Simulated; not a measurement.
**CH7AlGaNO: one molecule under many settings**

How do the results and run time of CH7AlGaNO respond when the settings are drawn wide?

The runs use an electronic-structure code, Gaussian basis; the settings change from run to run.

**1. The geometry**

The geometry comes from an earlier relaxation with PBE0-D4 in a triple-zeta def2 set; it is a stationary point, not always the lowest conformer.

SMILES `N[CH2][Al]([OH])[GaH2]`, 12 atoms, charge 0, spin multiplicity 1.

Atoms are counted from 1 here; the program's logs count them from 0.

Bond lengths: N1–C2 1.476 Å, N1–H6 1.013 Å, N1–H7 1.013 Å, C2–Al3 1.981 Å, C2–H8 1.096 Å, C2–H9 1.096 Å, Al3–O4 1.704 Å, Al3–Ga5 2.521 Å, O4–H10 0.956 Å, Ga5–H11 1.582 Å, Ga5–H12 1.582 Å. Angles: C2–N1–H6 111.4°, C2–N1–H7 111.5°, H6–N1–H7 106.8°, N1–C2–Al3 112.5°, N1–C2–H8 108.0°, N1–C2–H9 108.0°, Al3–C2–H8 111.9°, Al3–C2–H9 111.9°, H8–C2–H9 104.0°, C2–Al3–O4 125.3°, C2–Al3–Ga5 118.3°, O4–Al3–Ga5 116.4°, Al3–O4–H10 125.5°, Al3–Ga5–H11 123.2°, Al3–Ga5–H12 123.3°, H11–Ga5–H12 113.5°.

**2. RPA/def2-TZVP**

This run has unrestricted orbitals, atoms shaken by 0.15 Å, high accuracy.

File in.yaml:

```yaml
crystal:
  periodic: [false, false, false]
  atoms:
    - {symbol: N, position_ang: [-0.781190, -0.708898, 1.576564]}
    - {symbol: C, position_ang: [0.402179, 0.061051, 1.492188]}
    - {symbol: Al, position_ang: [0.519673, 0.657680, -0.877465]}
    - {symbol: O, position_ang: [1.786559, 1.888746, -0.877709]}
    - {symbol: Ga, position_ang: [-0.632481, -0.573516, -2.073381]}
    - {symbol: H, position_ang: [-1.511979, -0.743083, 1.415453]}
    - {symbol: H, position_ang: [-0.551247, -1.553352, 1.090410]}
    - {symbol: H, position_ang: [0.023745, 0.893575, 1.763850]}
    - {symbol: H, position_ang: [1.297246, 0.043640, 1.800608]}
    - {symbol: H, position_ang: [2.218517, 2.196784, -0.752959]}
    - {symbol: H, position_ang: [-2.399477, -0.339016, -2.465995]}
    - {symbol: H, position_ang: [-0.403004, -1.989163, -3.198399]}
basis:
  gaussian: {orbitals: def2-TZVP}
magnetization: {spin_polarized: true, initial_magnetization: 0}
hamiltonian: {xc: {name: HF}}
correlation: {method: rpa}
accuracy: high
```

Launch:

```
$ dft run in.yaml --threads 4 --pin off --events-out ev --progress --plain --max-ram 10444MiB
```

Log:

```text
Functional definition: HF
  name "HF"
  cite "Fock, Z. Phys. 61, 126 (1930) doi:10.1007/BF01340294"
  parent pbe
  exchange = exact_x
  correlation = 0
3875 factors; integrals over basis functions are off by at most 2.5e-8 eV
mean field evaluation 1: about -63547.5901 eV, gradient 4.8e1 eV
mean field evaluation 2: about -63547.5972 eV, gradient 4.8e1 eV
mean field evaluation 4: about -63556.9671 eV, gradient 3.4e0 eV
mean field evaluation 8: about -63557.0851 eV, gradient 2.1e-1 eV
mean field evaluation 16: about -63557.0870 eV, gradient 2.0e-8 eV
mean field evaluation 32: about -63557.0876 eV, gradient 1.7e-7 eV
mean field evaluation 64: about -63557.0858 eV, gradient 9.6e-2 eV
mean field evaluation 96: about -63557.0865 eV, gradient 7.4e-2 eV
mean field -63557.08756566 eV, -2335.6798874968 hartree, gradient 2.9e-8 eV, S^2 0.054878; 11 other end points of the search recorded, 0 dependent functions left out
17 core orbitals not correlated: weight in the atoms' cores, before any rotation towards them, 1.000 or more for the frozen orbitals, at most 0.000 for the correlated occupied ones
reference -63557.08756566 eV, -2335.6798874968 hartree; 19, 19 occupied and 184, 184 virtual orbitals, 3875 factors
Total energy: -63585.86394374 eV, -2336.7373998859 hartree
```

Wall time 57 s (4 threads of AMD EPYC 7B13, shared host); peak memory 1.8 GiB.

⟨S²⟩ 0.055.

**3. HF/ANO-RCC-VTZP**

File in.yaml:

```yaml
crystal:
  periodic: [false, false, false]
  atoms:
    - {symbol: N, position_ang: [-0.625841, -0.879633, 1.692918]}
    - {symbol: C, position_ang: [0.361184, 0.192413, 1.457979]}
    - {symbol: Al, position_ang: [0.551010, 0.640937, -0.462538]}
    - {symbol: O, position_ang: [1.597037, 1.826289, -1.097589]}
    - {symbol: Ga, position_ang: [-0.852979, -0.624989, -2.129927]}
    - {symbol: H, position_ang: [-1.544902, -0.616900, 1.357350]}
    - {symbol: H, position_ang: [-0.369312, -1.732084, 1.209326]}
    - {symbol: H, position_ang: [0.063881, 1.063088, 2.053774]}
    - {symbol: H, position_ang: [1.313534, -0.120656, 1.901268]}
    - {symbol: H, position_ang: [2.184684, 2.380004, -0.585889]}
    - {symbol: H, position_ang: [-2.294906, -0.156142, -2.582626]}
    - {symbol: H, position_ang: [-0.383409, -1.972337, -2.814038]}
basis:
  gaussian: {orbitals: ANO-RCC-VTZP}
hamiltonian: {xc: {name: HF}}
output: {forces: true}
```

Same command.

Log:

```text
Functional definition: HF
  name "HF"
  cite "Fock, Z. Phys. 61, 126 (1930) doi:10.1007/BF01340294"
  parent pbe
  exchange = exact_x
  correlation = 0
2382 factors; their error is unknown
mean field evaluation 1: about -64103.6834 eV, gradient 5.3e1 eV
mean field evaluation 2: about -64107.5921 eV, gradient 3.5e1 eV
mean field evaluation 4: about -64109.7044 eV, gradient 2.0e0 eV
mean field evaluation 8: about -64109.7140 eV, gradient 7.2e-2 eV
mean field evaluation 16: about -64110.8734 eV, gradient 1.5e-5 eV
mean field -64110.87339783 eV, -2356.0311414596 hartree, gradient 1.5e-5 eV, S^2 0.000000; 0 other end points of the search recorded, 0 dependent functions left out
the calculation of the forces begins
reference -64110.87339783 eV, -2356.0311414596 hartree; 36, 36 occupied and 229, 229 virtual orbitals, 2382 factors
Total energy: -64110.87339783 eV, -2356.0311414596 hartree
Relativity: scalar
Atom 0 at    -0.625841    -0.879633     1.692918 Å, force    -0.439357    -0.404702    -0.433027 eV/Å
Atom 1 at     0.361184     0.192413     1.457979 Å, force     0.267009     0.246923     0.267163 eV/Å
Atom 2 at     0.551010     0.640937    -0.462538 Å, force     0.217569     0.248104    -0.155092 eV/Å
Atom 3 at     1.597037     1.826289    -1.097589 Å, force     0.535936     0.454604     0.858393 eV/Å
Atom 4 at    -0.852979    -0.624989    -2.129927 Å, force    -0.160325    -0.127408    -0.314999 eV/Å
Atom 5 at    -1.544902    -0.616900     1.357350 Å, force     0.606336    -0.205953     0.250856 eV/Å
Atom 6 at    -0.369312    -1.732084     1.209326 Å, force    -0.197147     0.557257     0.352518 eV/Å
Atom 7 at     0.063881     1.063088     2.053774 Å, force     0.067667    -0.262199    -0.149472 eV/Å
Atom 8 at     1.313534    -0.120656     1.901268 Å, force    -0.282471     0.069175    -0.107758 eV/Å
Atom 9 at     2.184684     2.380004    -0.585889 Å, force    -0.644105    -0.597587    -0.632927 eV/Å
Atom 10 at    -2.294906    -0.156142    -2.582626 Å, force     0.050401    -0.023461     0.027726 eV/Å
Atom 11 at    -0.383409    -1.972337    -2.814038 Å, force    -0.021515     0.045249     0.036620 eV/Å
Dipole moment:     0.202965     0.189789     0.197265 e Å
```

Run time: 11 s. Hardware: 4 threads of AMD EPYC 7B13, shared host; peak memory 1.4 GiB.

Largest force 1.109 eV/Å, dipole 1.64 D.

**4. B97/def2-TZVPD**

in.yaml: that of step 3 with these lines changed.

```diff
@@ -16,4 +16,3 @@
 basis:
-  gaussian: {orbitals: ANO-RCC-VTZP}
-hamiltonian: {xc: {name: HF}}
-output: {forces: true}
+  gaussian: {orbitals: def2-TZVPD}
+hamiltonian: {xc: {name: B97}}
```

Same command.

Log:

```text
Functional definition: B97
  name "B97"
  cite "Becke, J. Chem. Phys. 107, 8554 (1997) doi:10.1063/1.475007"
  parameter cx = 0.1943
  parameter cx0 = 0.8094
  parameter cx1 = 0.5073
  parameter cx2 = 0.7481
  parameter css0 = 0.1737
  parameter css1 = 2.3487
  parameter css2 = -2.4868
  parameter cos0 = 0.9454
  parameter cos1 = 0.7471
  parameter cos2 = -4.5961
  exchange = spin_sum(e_x_unif_s*poly(b97_u_x, cx0, cx1, cx2)) + cx*exact_x
  correlation = spin_sum(e_c_pw_same_spin*poly(b97_u_same, css0, css1, css2))
      + integral(e_c_pw_opposite_spin*poly(b97_u_opposite, cos0, cos1, cos2))
1586 factors; their error is unknown
mean field evaluation 1: about -63646.3072 eV, gradient 8.9e1 eV
mean field evaluation 2: about -63571.4630 eV, gradient 1.8e2 eV
mean field evaluation 4: about -63660.6936 eV, gradient 1.2e1 eV
mean field evaluation 8: about -63660.9928 eV, gradient 8.5e-2 eV
mean field evaluation 16: about -63661.1243 eV, gradient 1.0e-4 eV
mean field -63661.12426447 eV, -2339.5031656594 hartree, gradient 6.4e-5 eV, S^2 0.000000; 0 other end points of the search recorded, 0 dependent functions left out
reference -63661.12430865 eV, -2339.5031672830 hartree; 36, 36 occupied and 238, 238 virtual orbitals, 1586 factors
Total energy: -63661.12430865 eV, -2339.5031672830 hartree
```

Run time: 6.5 s. Hardware: 4 threads of AMD EPYC 7B13, shared host; peak memory 0.77 GiB.

**5. SPW92/def2-mTZVP**

This run has atoms shaken by 0.08 Å.

File in.yaml:

```yaml
crystal:
  periodic: [false, false, false]
  atoms:
    - {symbol: N, position_ang: [-0.628900, -0.809685, 1.761690]}
    - {symbol: C, position_ang: [0.269440, 0.138670, 1.389882]}
    - {symbol: Al, position_ang: [0.520727, 0.685558, -0.533996]}
    - {symbol: O, position_ang: [1.552875, 1.820747, -1.200863]}
    - {symbol: Ga, position_ang: [-0.797035, -0.641978, -2.035256]}
    - {symbol: H, position_ang: [-1.610265, -0.582276, 1.297014]}
    - {symbol: H, position_ang: [-0.315177, -1.755313, 1.140239]}
    - {symbol: H, position_ang: [0.050546, 0.994563, 1.985665]}
    - {symbol: H, position_ang: [1.409841, -0.047661, 1.975436]}
    - {symbol: H, position_ang: [2.242284, 2.339242, -0.511618]}
    - {symbol: H, position_ang: [-2.363193, -0.164315, -2.433294]}
    - {symbol: H, position_ang: [-0.351608, -1.989680, -2.916060]}
basis:
  gaussian: {orbitals: def2-mTZVP}
hamiltonian: {xc: {name: SPW92}}
output: {forces: true}
```

Same command.

Log:

```text
Functional definition: SPW92
  name "SPW92"
  cite "Dirac, Proc. Camb. Phil. Soc. 26, 376 (1930) doi:10.1017/S0305004100016108"
  cite "Slater, Phys. Rev. 81, 385 (1951) doi:10.1103/PhysRev.81.385"
  cite "Perdew & Wang, Phys. Rev. B 45, 13244 (1992) doi:10.1103/PhysRevB.45.13244"
  exchange = slater_x
  correlation = pw_c
1388 factors; their error is unknown
mean field evaluation 1: about -63492.5891 eV, gradient 1.1e2 eV
mean field evaluation 2: about -63330.7198 eV, gradient 2.5e2 eV
mean field evaluation 4: about -63513.1587 eV, gradient 2.7e1 eV
mean field evaluation 8: about -63514.8537 eV, gradient 5.3e-1 eV
mean field evaluation 16: about -63514.8063 eV, gradient 1.3e-3 eV
mean field -63514.80630072 eV, -2334.1260796695 hartree, gradient 5.2e-5 eV, S^2 0.000000; 0 other end points of the search recorded, 0 dependent functions left out
the calculation of the forces begins
reference -63514.80635182 eV, -2334.1260815475 hartree; 36, 36 occupied and 105, 105 virtual orbitals, 1388 factors
Total energy: -63514.80635182 eV, -2334.1260815475 hartree
Atom 0 at    -0.628900    -0.809685     1.761690 Å, force    -2.880681    -5.356435    -3.073002 eV/Å
Atom 1 at     0.269440     0.138670     1.389882 Å, force     5.406228     2.373253     0.520137 eV/Å
Atom 2 at     0.520727     0.685558    -0.533996 Å, force    -0.309552    -0.955701     1.277631 eV/Å
Atom 3 at     1.552875     1.820747    -1.200863 Å, force     3.222465     2.650209     2.305801 eV/Å
Atom 4 at    -0.797035    -0.641978    -2.035256 Å, force    -1.139324    -0.726237    -1.334601 eV/Å
Atom 5 at    -1.610265    -0.582276     1.297014 Å, force     1.857138    -0.503979     1.139687 eV/Å
Atom 6 at    -0.315177    -1.755313     1.140239 Å, force    -1.309936     2.285949     2.064564 eV/Å
Atom 7 at     0.050546     0.994563     1.985665 Å, force    -0.380941     1.633447     0.559564 eV/Å
Atom 8 at     1.409841    -0.047661     1.975436 Å, force    -2.574729     0.030232    -1.618069 eV/Å
Atom 9 at     2.242284     2.339242    -0.511618 Å, force    -2.523649    -1.826257    -2.630851 eV/Å
Atom 10 at    -2.363193    -0.164315    -2.433294 Å, force     0.885323    -0.346349     0.232776 eV/Å
Atom 11 at    -0.351608    -1.989680    -2.916060 Å, force    -0.252342     0.741868     0.556363 eV/Å
Dipole moment:     0.251625     0.256972     0.246528 e Å
```

Run time: 0.95 s. Hardware: 4 threads of AMD EPYC 7B13, shared host; peak memory 0.6 GiB.

Largest force 6.814 eV/Å, dipole 2.09 D.

(Continued in part 2 of 2.)
